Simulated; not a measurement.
# TiAl3Ni2: from a guess to a relaxed structure, part 2 of 2

The task: take a trial cell of TiAl3Ni2 to zero force and stress.

DFT PBE, scalar-relativistic, plane waves, PAW. The steps go on from the part before.

**4. Full relaxation**

The end of the coarse run is made exact in the group found at a tolerance of 0.06 Å and reduced to its primitive cell. The moments had died out, so spin is switched off.

Contents of input.yaml:

```yaml
crystal:
  lattice:
    - [2.8300943631, 0.0, 0.0]
    - [0.0, 2.8300943631, 0.0]
    - [0.0, 0.0, 10.0771062731]
  atoms:
    - { symbol: Ti, position: [0.5, 0.5, 0.0] }
    - { symbol: Al, position: [0.0, 0.0, 0.8006997421] }
    - { symbol: Al, position: [0.0, 0.0, 0.1993002579] }
    - { symbol: Al, position: [0.0, 0.0, 0.5] }
    - { symbol: Ni, position: [0.5, 0.5, 0.3505041598] }
    - { symbol: Ni, position: [0.5, 0.5, 0.6494958402] }
basis:
  ecutwfc: 420
kpoints:
  mp_grid: { grid: [14, 14, 4] }
hamiltonian:
  xc: pbe
scf:
  occupations: { method: gaussian, width: 0.1 }
output:
  forces: true
  stress: true
  eigenvalues: true
relax:
  adjacent_minimum: "off"
  f_tol: 0.01
  max_steps: 80
  cell: { stress_tol: 0.05 }
```

Launch:

```console
dft run input.yaml --threads 1 --pin off --max-ram 2560MiB --backend cpu --events-out ev --progress --plain --runs-dir out
```

The program printed:

```text
Warning: RAYON_NUM_THREADS=1 ignored (pool sized by the plan → 1); use --threads N
[... 10 set-up lines as earlier in the session ...]
Crystal: 6 atoms, lattice volume = 80.712 Å³
Basis set: ecut = 420 eV, 1589 PW (Γ), exchange–correlation on 40×40×144 points (8 copies of the dense FFT grid, shifted against one another)
Bands: 35, of which v1, the nominal top of the filled ones, is band 29 counted from 1 (28 counted from 0)
[... 2 set-up lines as earlier in the session ...]
k-points: 108 of 784
[... 7 set-up lines as earlier in the session ...]
Initial density: superposition of atomic densities (neutral atoms: chi_scale 0, normalization atom), corrected by the library's trained network
[... 2 set-up lines as earlier in the session ...]
SCF iter   1: F=—  HF=-15795.101250 eV  |F-HF|=—  |Δ(HF+E_count)|=         —  Δρ=1.55e-2  dr2=9.66e-1  ethr=1.77e-3  ⟨swp⟩=7.4  Hψ=16499  notcnv=0
preconditioner: auto → Kerker (q_TF=auto, 2.575 Å⁻¹)  [metal: Δε(μ)=0.011 eV  Ē_g=5.104 eV  σ=0.100 eV  W_gap=0.06  n_scr=28 (ndim 8)  ℏωp=23.7 eV  f_vac=0.000  D(μ)=3.75/eV (n_scr^D=28)]
SCF iter   2: F=—  HF=-15795.079585 eV  |F-HF|=—  |Δ(HF+E_count)|=   2.17e-2  Δρ=7.54e-3  dr2=3.24e-1  ethr=1.69e-3  ⟨swp⟩=1.0  Hψ=4645  notcnv=0
SCF iter   3: F=—  HF=-15795.067727 eV  |F-HF|=—  |Δ(HF+E_count)|=   1.19e-2  Δρ=1.25e-3  dr2=7.12e-3  ethr=5.69e-4  ⟨swp⟩=1.7  Hψ=3764  notcnv=0  defer=1
SCF iter   4: F=—  HF=-15795.067261 eV  |F-HF|=—  |Δ(HF+E_count)|=   4.65e-4  Δρ=1.07e-3  dr2=7.29e-4  ethr=1.25e-5  ⟨swp⟩=1.5  Hψ=3975  notcnv=0  defer=2
SCF iter   5: F=—  HF=-15795.067158 eV  |F-HF|=—  |Δ(HF+E_count)|=   1.03e-4  Δρ=5.57e-4  dr2=2.05e-4  ethr=1.28e-6  ⟨swp⟩=2.0  Hψ=5179  notcnv=0  defer=2
SCF iter   6: F=—  HF=-15795.067141 eV  |F-HF|=—  |Δ(HF+E_count)|=   1.69e-5  Δρ=1.16e-4  dr2=1.72e-5  ethr=3.60e-7  ⟨swp⟩=2.3  Hψ=5553  notcnv=0  defer=2
SCF iter   7: F=—  HF=-15795.067252 eV  |F-HF|=—  |Δ(HF+E_count)|=   1.11e-4  Δρ=1.34e-5  dr2=1.70e-7  ethr=3.01e-8  ⟨swp⟩=1.3  Hψ=3920  notcnv=0  defer=114
SCF iter   8: F=-15795.067252 eV  HF=-15795.067252 eV  |F-HF|=1.69e-8  |Δ(HF+E_count)|=   4.22e-8  Δρ=5.02e-6  dr2=2.39e-8  ethr=1.75e-10  ⟨swp⟩=8.7  Hψ=17003  notcnv=0
SCF 1 converged in 8 iterations: F = -15795.067252 eV  dr2 = 2.39e-8
relax step   1: F+E_penalty+E_count = -15795.06725187 eV  Δ(F+E_penalty+E_count) = +0.000e0 eV  max|allowed force component| = 1.594e-1 eV/Å  Δτ_max = 0.0000 Å  P = +0.106 GPa  Ω = 80.712 Å³  (8 SCF iters, dr2 threshold 1.00e-7 eV, accepted)
Crystal: 6 atoms, lattice volume = 81.150 Å³
Basis set: ecut = 420 eV, 1581 PW (Γ), exchange–correlation on 40×40×144 points (8 copies of the dense FFT grid, shifted against one another)
Initial density: handed on by an earlier stage of this run
Initial wavefunctions: those handed on with the density
iter 1 solved again at ethr=3.84e-4 eV; its pass at ethr=3.10e-3 eV (dr2=2.19e-1 eV) is discarded
SCF iter   1: F=—  HF=-15795.086202 eV  |F-HF|=—  |Δ(HF+E_count)|=         —  Δρ=7.58e-3  dr2=2.17e-1  ethr=3.84e-4  ⟨swp⟩=1.0  Hψ=16867  notcnv=0
preconditioner: auto → Kerker (q_TF=auto, 2.572 Å⁻¹)  [metal: Δε(μ)=0.008 eV  Ē_g=5.229 eV  σ=0.100 eV  W_gap=0.04  n_scr=28 (ndim 8)  ℏωp=23.7 eV  f_vac=0.000  D(μ)=3.69/eV (n_scr^D=28)]
SCF iter   2: F=—  HF=-15795.081097 eV  |F-HF|=—  |Δ(HF+E_count)|=   5.10e-3  Δρ=3.10e-3  dr2=6.51e-2  ethr=3.81e-4  ⟨swp⟩=1.0  Hψ=3780  notcnv=0
SCF iter   3: F=—  HF=-15795.078732 eV  |F-HF|=—  |Δ(HF+E_count)|=   2.37e-3  Δρ=1.28e-3  dr2=3.08e-3  ethr=1.14e-4  ⟨swp⟩=1.0  Hψ=3781  notcnv=0
SCF iter   4: F=—  HF=-15795.078523 eV  |F-HF|=—  |Δ(HF+E_count)|=   2.09e-4  Δρ=5.88e-4  dr2=2.33e-4  ethr=5.40e-6  ⟨swp⟩=2.4  Hψ=5421  notcnv=0
SCF iter   5: F=—  HF=-15795.078587 eV  |F-HF|=—  |Δ(HF+E_count)|=   6.40e-5  Δρ=1.41e-4  dr2=3.41e-5  ethr=4.09e-7  ⟨swp⟩=2.0  Hψ=5070  notcnv=0
SCF iter   6: F=—  HF=-15795.078584 eV  |F-HF|=—  |Δ(HF+E_count)|=   2.98e-6  Δρ=2.65e-5  dr2=2.11e-6  ethr=5.98e-8  ⟨swp⟩=1.4  Hψ=3865  notcnv=0
SCF iter   7: F=-15795.078584 eV  HF=-15795.078584 eV  |F-HF|=4.25e-8  |Δ(HF+E_count)|=   3.04e-7  Δρ=6.85e-6  dr2=6.82e-8  ethr=1.05e-9  ⟨swp⟩=6.0  Hψ=16509  notcnv=0
SCF 2 converged in 7 iterations: F = -15795.078584 eV  dr2 = 6.82e-8
relax step   2: F+E_penalty+E_count = -15795.07858387 eV  Δ(F+E_penalty+E_count) = -1.133e-2 eV  max|allowed force component| = 1.802e-2 eV/Å  Δτ_max = 0.0238 Å  P = -0.528 GPa  Ω = 81.150 Å³  energy of the carried Pulay correction = -1.464e-4 eV  (7 SCF iters, dr2 threshold 6.00e-7 eV, accepted)
Crystal: 6 atoms, lattice volume = 80.927 Å³
Basis set: ecut = 420 eV, 1573 PW (Γ), exchange–correlation on 40×40×144 points (8 copies of the dense FFT grid, shifted against one another)
iter 1 solved again at ethr=3.25e-5 eV; its pass at ethr=3.10e-3 eV (dr2=1.85e-2 eV) is discarded
SCF iter   1: F=—  HF=-15795.087449 eV  |F-HF|=—  |Δ(HF+E_count)|=         —  Δρ=2.68e-3  dr2=1.85e-2  ethr=3.25e-5  ⟨swp⟩=2.0  Hψ=18511  notcnv=0
preconditioner: auto → Kerker (q_TF=auto, 2.573 Å⁻¹)  [metal: Δε(μ)=0.003 eV  Ē_g=5.213 eV  σ=0.100 eV  W_gap=0.02  n_scr=28 (ndim 8)  ℏωp=23.7 eV  f_vac=0.000  D(μ)=4.19/eV (n_scr^D=36)]
SCF iter   2: F=—  HF=-15795.086976 eV  |F-HF|=—  |Δ(HF+E_count)|=   4.73e-4  Δρ=1.24e-3  dr2=5.80e-3  ethr=3.24e-5  ⟨swp⟩=1.0  Hψ=3780  notcnv=0
SCF iter   3: F=—  HF=-15795.086745 eV  |F-HF|=—  |Δ(HF+E_count)|=   2.31e-4  Δρ=4.56e-4  dr2=3.35e-4  ethr=1.02e-5  ⟨swp⟩=1.0  Hψ=3781  notcnv=0
SCF iter   4: F=—  HF=-15795.086821 eV  |F-HF|=—  |Δ(HF+E_count)|=   7.52e-5  Δρ=1.99e-4  dr2=2.46e-5  ethr=5.87e-7  ⟨swp⟩=2.2  Hψ=4722  notcnv=0
SCF iter   5: F=—  HF=-15795.086816 eV  |F-HF|=—  |Δ(HF+E_count)|=   4.41e-6  Δρ=3.11e-5  dr2=1.69e-6  ethr=4.32e-8  ⟨swp⟩=2.0  Hψ=5383  notcnv=0
SCF iter   6: F=-15795.086816 eV  HF=-15795.086816 eV  |F-HF|=1.19e-7  |Δ(HF+E_count)|=   2.74e-7  Δρ=1.05e-5  dr2=1.59e-7  ethr=1.05e-9  ⟨swp⟩=6.2  Hψ=16840  notcnv=0
SCF 3 converged in 6 iterations: F = -15795.086816 eV  dr2 = 1.59e-7
relax step   3: F+E_penalty+E_count = -15795.08681571 eV  Δ(F+E_penalty+E_count) = -8.232e-3 eV  max|allowed force component| = 3.547e-2 eV/Å  Δτ_max = 0.0088 Å  P = -0.138 GPa  Ω = 80.927 Å³  energy of the carried Pulay correction = -7.215e-5 eV  (6 SCF iters, dr2 threshold 6.00e-7 eV, accepted)
Crystal: 6 atoms, lattice volume = 80.800 Å³
iter 1 solved again at ethr=2.98e-6 eV; its pass at ethr=3.10e-3 eV (dr2=1.70e-3 eV) is discarded
SCF iter   1: F=—  HF=-15795.089449 eV  |F-HF|=—  |Δ(HF+E_count)|=         —  Δρ=1.82e-3  dr2=1.65e-3  ethr=2.98e-6  ⟨swp⟩=2.1  Hψ=21487  notcnv=0
preconditioner: auto → Kerker (q_TF=auto, 2.574 Å⁻¹)  [metal: Δε(μ)=0.006 eV  Ē_g=5.209 eV  σ=0.100 eV  W_gap=0.03  n_scr=26 (ndim 8)  ℏωp=23.7 eV  f_vac=0.000  D(μ)=4.06/eV (n_scr^D=36)]
SCF iter   2: F=—  HF=-15795.089324 eV  |F-HF|=—  |Δ(HF+E_count)|=   1.25e-4  Δρ=9.73e-4  dr2=6.46e-4  ethr=2.89e-6  ⟨swp⟩=1.0  Hψ=3780  notcnv=0
SCF iter   3: F=—  HF=-15795.089257 eV  |F-HF|=—  |Δ(HF+E_count)|=   6.63e-5  Δρ=1.22e-4  dr2=1.73e-5  ethr=1.13e-6  ⟨swp⟩=1.6  Hψ=4240  notcnv=0
SCF iter   4: F=—  HF=-15795.089342 eV  |F-HF|=—  |Δ(HF+E_count)|=   8.48e-5  Δρ=9.74e-5  dr2=6.69e-6  ethr=3.04e-8  ⟨swp⟩=2.0  Hψ=5593  notcnv=0
iter 5 did not close the SCF: its close was put off for the readings that it lacked (scf_convergence_deferred on its scf_iter line)
SCF iter   5: F=-15795.089341 eV  HF=-15795.089341 eV  |F-HF|=1.83e-7  |Δ(HF+E_count)|=   8.29e-7  Δρ=2.19e-5  dr2=2.43e-7  ethr=1.17e-8  ⟨swp⟩=2.0  Hψ=5084  notcnv=0
SCF iter   6: F=-15795.089341 eV  HF=-15795.089341 eV  |F-HF|=9.77e-9  |Δ(HF+E_count)|=   3.38e-8  Δρ=4.32e-6  dr2=1.66e-8  ethr=4.27e-10  ⟨swp⟩=3.5  Hψ=16360  notcnv=0
SCF 4 converged in 6 iterations: F = -15795.089341 eV  dr2 = 1.66e-8
relax step   4: F+E_penalty+E_count = -15795.08934137 eV  Δ(F+E_penalty+E_count) = -2.526e-3 eV  max|allowed force component| = 1.759e-2 eV/Å  Δτ_max = 0.0052 Å  P = -0.005 GPa  Ω = 80.800 Å³  energy of the carried Pulay correction = -2.947e-5 eV  (6 SCF iters, dr2 threshold 6.00e-7 eV, accepted)
Crystal: 6 atoms, lattice volume = 80.799 Å³
iter 1 solved again at ethr=3.20e-6 eV; its pass at ethr=3.10e-3 eV (dr2=1.83e-3 eV) is discarded
SCF iter   1: F=—  HF=-15795.089457 eV  |F-HF|=—  |Δ(HF+E_count)|=         —  Δρ=7.82e-4  dr2=1.83e-3  ethr=3.20e-6  ⟨swp⟩=2.0  Hψ=17555  notcnv=0
preconditioner: auto → Kerker (q_TF=auto, 2.574 Å⁻¹)  [metal: Δε(μ)=0.005 eV  Ē_g=5.206 eV  σ=0.100 eV  W_gap=0.03  n_scr=26 (ndim 8)  ℏωp=23.7 eV  f_vac=0.000  D(μ)=4.17/eV (n_scr^D=36)]
SCF iter   2: F=—  HF=-15795.089417 eV  |F-HF|=—  |Δ(HF+E_count)|=   4.00e-5  Δρ=3.38e-4  dr2=5.44e-4  ethr=3.20e-6  ⟨swp⟩=1.0  Hψ=3780  notcnv=0
SCF iter   3: F=—  HF=-15795.089394 eV  |F-HF|=—  |Δ(HF+E_count)|=   2.29e-5  Δρ=1.37e-4  dr2=2.98e-5  ethr=9.55e-7  ⟨swp⟩=1.0  Hψ=3780  notcnv=0
SCF iter   4: F=—  HF=-15795.089482 eV  |F-HF|=—  |Δ(HF+E_count)|=   8.77e-5  Δρ=5.79e-5  dr2=2.02e-6  ethr=5.22e-8  ⟨swp⟩=2.2  Hψ=5979  notcnv=0
SCF iter   5: F=—  HF=-15795.089481 eV  |F-HF|=—  |Δ(HF+E_count)|=   3.59e-7  Δρ=6.88e-6  dr2=9.73e-8  ethr=3.55e-9  ⟨swp⟩=2.0  Hψ=6137  notcnv=0
SCF iter   6: F=-15795.089481 eV  HF=-15795.089481 eV  |F-HF|=8.79e-9  |Δ(HF+E_count)|=   1.01e-8  Δρ=2.35e-6  dr2=1.07e-8  ethr=6.32e-11  ⟨swp⟩=5.6  Hψ=15712  notcnv=0
SCF 5 converged in 6 iterations: F = -15795.089481 eV  dr2 = 1.07e-8
relax step   5: F+E_penalty+E_count = -15795.08948114 eV  Δ(F+E_penalty+E_count) = -1.398e-4 eV  max|allowed force component| = 8.251e-4 eV/Å  Δτ_max = 0.0022 Å  P = -0.011 GPa  Ω = 80.799 Å³  energy of the carried Pulay correction = -2.917e-5 eV  (6 SCF iters, dr2 threshold 3.60e-8 eV, accepted)
Initial wavefunctions: pseudopotential atomic-orbital guess (no wavefunctions were taken with the density)
iter 1 solved again at ethr=7.91e-7 eV; its pass at ethr=3.10e-3 eV (dr2=4.51e-4 eV) is discarded
SCF iter   1: F=—  HF=-15795.089373 eV  |F-HF|=—  |Δ(HF+E_count)|=         —  Δρ=4.13e-4  dr2=3.16e-6  ethr=7.91e-7  ⟨swp⟩=2.2  Hψ=23883  notcnv=0
preconditioner: auto → Kerker (q_TF=auto, 2.574 Å⁻¹)  [metal: Δε(μ)=0.002 eV  Ē_g=5.211 eV  σ=0.100 eV  W_gap=0.01  n_scr=26 (ndim 8)  ℏωp=23.7 eV  f_vac=0.000  D(μ)=4.15/eV (n_scr^D=36)]
SCF iter   2: F=—  HF=-15795.089672 eV  |F-HF|=—  |Δ(HF+E_count)|=   3.00e-4  Δρ=2.11e-4  dr2=9.85e-7  ethr=5.55e-9  ⟨swp⟩=2.1  Hψ=5997  notcnv=0
SCF iter   3: F=—  HF=-15795.089737 eV  |F-HF|=—  |Δ(HF+E_count)|=   6.53e-5  Δρ=1.39e-5  dr2=9.99e-8  ethr=1.73e-9  ⟨swp⟩=1.0  Hψ=3840  notcnv=0
SCF iter   4: F=—  HF=-15795.089737 eV  |F-HF|=—  |Δ(HF+E_count)|=   1.91e-8  Δρ=2.67e-6  dr2=2.97e-9  ethr=1.75e-10  ⟨swp⟩=2.0  Hψ=4968  notcnv=0
SCF iter   5: F=—  HF=-15795.089737 eV  |F-HF|=—  |Δ(HF+E_count)|=   6.12e-9  Δρ=1.48e-6  dr2=1.45e-9  ethr=5.22e-12  ⟨swp⟩=2.1  Hψ=5565  notcnv=0
SCF iter   6: F=-15795.089737 eV  HF=-15795.089737 eV  |F-HF|=5.46e-12  |Δ(HF+E_count)|=  2.66e-10  Δρ=1.23e-7  dr2=1.17e-11  ethr=1.00e-12  ⟨swp⟩=3.3  Hψ=14437  notcnv=0
SCF 6 converged in 6 iterations: F = -15795.089737 eV  dr2 = 1.17e-11
relax step   6: F+E_penalty+E_count = -15795.08973749 eV  Δ(F+E_penalty+E_count) = -2.564e-4 eV  max|allowed force component| = 8.044e-4 eV/Å  Δτ_max = 0.0000 Å  P = -0.001 GPa  Ω = 80.799 Å³  stress off target by 4.20e-2 GPa  SCF on the basis re-selected at this cell (its energy is not comparable with the rows above)  (6 SCF iters)
basis re-selected at this cell: Δ(F+E_penalty+E_count) = -2.564e-4 eV, ΔP = +0.010 GPa vs the last step (what re-selecting the basis moved, of the pressure what is left beyond the Pulay correction that the steps carried, after the strain that the cell walked since its last selection, with what the two solves' SCF thresholds leave and, on support functions, any second-order correction that the steps lacked; it is no measure of the basis error at this ecutwfc). This SCF's stress stands 4.20e-2 GPa from its target on what of the cell is left free (relax.cell.stress_tol is 5.00e-2 GPa) and its largest allowed force component is 8.04e-4 eV/Å (relax.f_tol is 1.00e-2 eV/Å): within both
SCF converged after 6 iterations
Free energy (F): -15795.089737 eV
Harris-Foulkes:  -15795.089737 eV  (|F-HF|=5.46e-12)
Internal energy: -15795.068967 eV  (E = F + TS)
E sigma→0 (E₀):  -15795.079352 eV
Entropy (-TS):   -0.020770 eV (-3.462 meV/atom)
Fermi energy:    12.648470 eV
--- Per-component energies (eV) ---
  E_band       = -866.366409
  E_kinetic    = 917.532240
  E_local      = -11257.675533  (includes V_loc(G=0)·N_el)
  E_nonlocal   = 1314.470093
  E_hartree    = 4918.463227
  E_xc         = -389.945562
  E_vxc        = -432.397837  (∫ρ·V_xc dr)
  E_paw        = -5716.175405  (= ΣΔE_a)
  E_vpaw       = -1245.222573  (= ΣTr[D̂ρ^β])
  E_aug_tail   = 0.001079  (compensation charges beyond the density's cutoff)
  E_ewald      = -5581.739106
  E_smearing   = -0.020770  (= −TS)
  E_closure    = 0.000000  (closes the sum)
  Σ components = -15795.089737   (vs F -15795.089737, Δ=0.00e0)
--- Forces (eV/Å), atoms counted from 1 ---
  atom   1  Ti     0.00000000     0.00000000     0.00000000
  atom   2  Al    -0.00000000     0.00000000    -0.00080441
  atom   3  Al    -0.00000000     0.00000000     0.00080441
  atom   4  Al    -0.00000000     0.00000000     0.00000000
  atom   5  Ni     0.00000000     0.00000000     0.00038666
  atom   6  Ni    -0.00000000     0.00000000    -0.00038666
  max |Σ_I F_I| component: 6.51e-19 eV/Å
--- Stress (GPa, compression-positive) ---
        0.019029      -0.000000      -0.000000
       -0.000000       0.019029      -0.000000
       -0.000000      -0.000000      -0.041996
  P = ⅓ Tr σ = -0.0013 GPa (-0.013 kbar)
--- Band table (eV; the first three rows and the last of 108) ---
  k-point 0: bands = ["-90.6195", "-90.6189", "-51.0593", "-51.0485", "-51.0095", "-51.0095", "-51.0087", "-51.0087", "-43.9650", "-20.3912", "-19.9650", "-19.9650", "2.0043", "3.5556", "4.6306", "7.9191", "8.5950", "9.6021", "9.8398", "9.9426", "10.6275", "10.6275", "10.9687", "10.9687", "11.2086", "11.2519", "11.9314", "11.9851", "13.5299", "14.4376", "14.4376", "15.7801", "15.8437", "18.6811", "18.6811"]
  k-point 1: bands = ["-90.6195", "-90.6189", "-51.0593", "-51.0485", "-51.0095", "-51.0095", "-51.0087", "-51.0087", "-43.9650", "-20.3912", "-19.9650", "-19.9650", "2.0465", "3.3185", "5.0466", "7.2250", "9.0581", "9.6035", "9.8380", "9.9846", "10.6258", "10.6258", "10.9711", "10.9711", "11.2086", "11.2519", "11.9320", "12.1872", "13.3788", "14.4336", "14.4336", "15.5562", "15.7801", "18.7757", "18.7757"]
  k-point 2: bands = ["-90.6195", "-90.6189", "-51.0593", "-51.0485", "-51.0095", "-51.0095", "-51.0087", "-51.0087", "-43.9650", "-20.3912", "-19.9650", "-19.9650", "2.0962", "3.1352", "5.5562", "6.5954", "9.2820", "9.6049", "9.8361", "10.0389", "10.6241", "10.6241", "10.9735", "10.9735", "11.2086", "11.2518", "11.9326", "12.5594", "13.0586", "14.4296", "14.4296", "15.3036", "15.7801", "18.9000", "18.9000"]
  k-point 107: bands = ["-90.6167", "-90.6161", "-51.0553", "-51.0448", "-51.0302", "-51.0302", "-51.0293", "-51.0293", "-43.8738", "-20.3090", "-20.3090", "-20.2957", "7.6876", "8.2256", "8.8186", "8.8186", "9.6624", "9.6624", "9.7723", "9.8575", "10.0081", "10.0081", "10.8571", "11.7198", "11.7341", "12.2508", "12.2508", "12.4328", "12.4328", "13.0423", "14.2562", "14.8128", "14.9080", "15.5560", "15.5900"]
--- Relaxed structure (5 steps of the walk, 5 accepted, 1 SCFs on fresh bases) ---
  F+E_penalty+E_count = -15795.08973749 eV   max|allowed force component| = 8.044e-4 eV/Å   (the final SCF, on the basis selected at the relaxed cell)
  cell:  # Å, volume = 80.7990 Å³
    - [2.88001872737477, 1.5765419253615251e-34, 0.0]
    - [3.1530838507230504e-35, 2.88001872737477, 0.0]
    - [0.0, 0.0, 9.74126556790609]
  atoms:
    - { symbol: Ti, position: [0.49999999999999994, 0.49999999999999994, 3.586354200972993e-20] }
    - { symbol: Al, position: [-1.949400306856245e-35, -4.087094961533831e-36, 0.7981348391315392] }
    - { symbol: Al, position: [-1.5240766035421555e-35, -1.4288218158207704e-36, 0.20186516086846118] }
    - { symbol: Al, position: [4.908944409083452e-35, 1.2959081585351172e-36, 0.5] }
    - { symbol: Ni, position: [0.49999999999999994, 0.49999999999999994, 0.3514400771088361] }
    - { symbol: Ni, position: [0.49999999999999994, 0.49999999999999994, 0.6485599228911639] }
```

Wall time 1.7 min (1 thread of Intel Xeon Platinum 8259CL at 2.50GHz (Skylake/Cascade Lake), shared host); peak memory 0.57 GiB.

Relaxation path:

```csv
step,energy from step 1 (eV/cell),largest force component (eV/Å),pressure (GPa),volume (Å³)
1,0.0000,0.1594,0.11,80.71
2,-0.0113,0.0180,-0.53,81.15
3,-0.0196,0.0355,-0.14,80.93
4,-0.0221,0.0176,0.00,80.80
5,-0.0222,0.0008,-0.01,80.80
6,-0.0225,0.0008,0.00,80.80
```

Step 1 is the start. Step 6 repeats the geometry before it on a plane-wave basis chosen anew for that cell, so its energy need not be comparable with the rows above.

|  | before | after | change |
| --- | --- | --- | --- |
| a (Å) | 2.830 | 2.880 | +1.8 % |
| b (Å) | 2.830 | 2.880 | +1.8 % |
| c (Å) | 10.077 | 9.741 | -3.3 % |
| volume (Å³/atom) | 13.45 | 13.47 | +0.1 % |
| shortest distance (Å) | 2.505 | 2.498 | -0.3 % |
| space group (0.01 Å) | P4/mmm | P4/mmm | same |

Forces and stress were held to the start's 16 operations: a distortion of lower symmetry was not tested.

**5. Variant: hubbard.sites [{species: Ti, l: d, u_eff: 5.0}], hubbard.double_counting amf, accuracy low, ecutwfc left out**

Contents of input.yaml:

```yaml
crystal:
  lattice:
    - [2.8800187274, 0.0, 0.0]
    - [0.0, 2.8800187274, 0.0]
    - [0.0, 0.0, 9.7412655679]
  atoms:
    - { symbol: Ti, position: [0.5, 0.5, 0.0] }
    - { symbol: Al, position: [0.0, 0.0, 0.7981348391] }
    - { symbol: Al, position: [0.0, 0.0, 0.2018651609] }
    - { symbol: Al, position: [0.0, 0.0, 0.5] }
    - { symbol: Ni, position: [0.5, 0.5, 0.3514400771] }
    - { symbol: Ni, position: [0.5, 0.5, 0.6485599229] }
kpoints:
  mp_grid: { grid: [14, 14, 4] }
hamiltonian:
  xc: pbe
  hubbard: { sites: [{ species: Ti, l: d, u_eff: 5.0 }], double_counting: amf }
scf:
  occupations: { method: gaussian, width: 0.1 }
output:
  forces: true
  eigenvalues: true
  stress: true
accuracy: low
```

Launch:

```console
dft run input.yaml --threads 1 --pin off --max-ram 2560MiB --backend cpu --events-out ev --progress --plain --runs-dir out
```

The program printed (excerpt; [...] marks lines left out):

```text
Warning: RAYON_NUM_THREADS=1 ignored (pool sized by the plan → 1); use --threads N
Ti: projections on atomic orbitals take those of the free atom [Ne] 3s2 3p6 3d2 4s2, of charge +0.00 (hamiltonian.pseudopotentials.projection_atoms); the dataset's partial waves leave at most 4.1e-7 of an orbital's norm unspanned inside its sphere
[...]
  atom   3  Al     0.00000000     0.00000000     0.00816221
  atom   4  Al    -0.00000000     0.00000000     0.00000000
  atom   5  Ni     0.00000000     0.00000000     0.14565605
  atom   6  Ni    -0.00000000     0.00000000    -0.14565605
[...]
--- Stress (GPa, compression-positive) ---
        1.045637      -0.000000       0.000000
       -0.000000       1.045637       0.000000
        0.000000       0.000000       2.123627
  P = ⅓ Tr σ = 1.4050 GPa (14.050 kbar)
--- Band table (eV; the first three rows and the last of 108) ---
[...]
Occupation matrices written to <dir>
```

Run time: 31 s. Hardware: 1 thread of Intel Xeon Platinum 8259CL at 2.50GHz (Skylake/Cascade Lake), shared host; peak memory 0.79 GiB.

```tsv
run	ending	energy change	pressure (GPa)	gap (eV)	force (eV/Å)	cycles	time
step 4	converged	0	0.0	0.00	0.00	-	1.7 min
variant	converged	-63.0 meV/atom (U changed: no physical gain or loss)	1.4	0.00	0.15	13	31 s
```

Changing the Hubbard U and accuracy level moves the energy by -63.0 meV/atom, and the pressure goes from 0.0 to 1.4 GPa and the largest force goes from 0.00 to 0.15 eV/Å. The U term adds an energy of its own, so the shift says nothing about which run is better.

**6. Summary of results**

This closing draws on all 2 parts. Changes of volume or cell count from the first structure of part 1.

```
                              quantity                                                                      value
symmetry at the end (tolerance 0.05 Å)                                               space group P4/mmm (No. 123)
                     conventional cell  a = 2.880 Å, b = 2.880 Å, c = 9.741 Å, α = 90.00°, β = 90.00°, γ = 90.00°
                                volume                                                              13.47 Å³/atom
              energy over the elements                                                              -0.58 eV/atom
                       gap on the mesh                                                               none (metal)
```

What this shows: The space group P4/mmm (No. 123) is kept, and the volume per atom shrinks by 0.5 % from the first guess. A negative formation energy is needed for stability but isn't enough; other structures and compounds were not set against it here. No finished test with a distortion of lower symmetry is shown, so the end may be a saddle point. A spin-polarised run here lost its starting moments, which speaks against magnetism, though one start doesn't rule it out. Other magnetic orders were not searched.
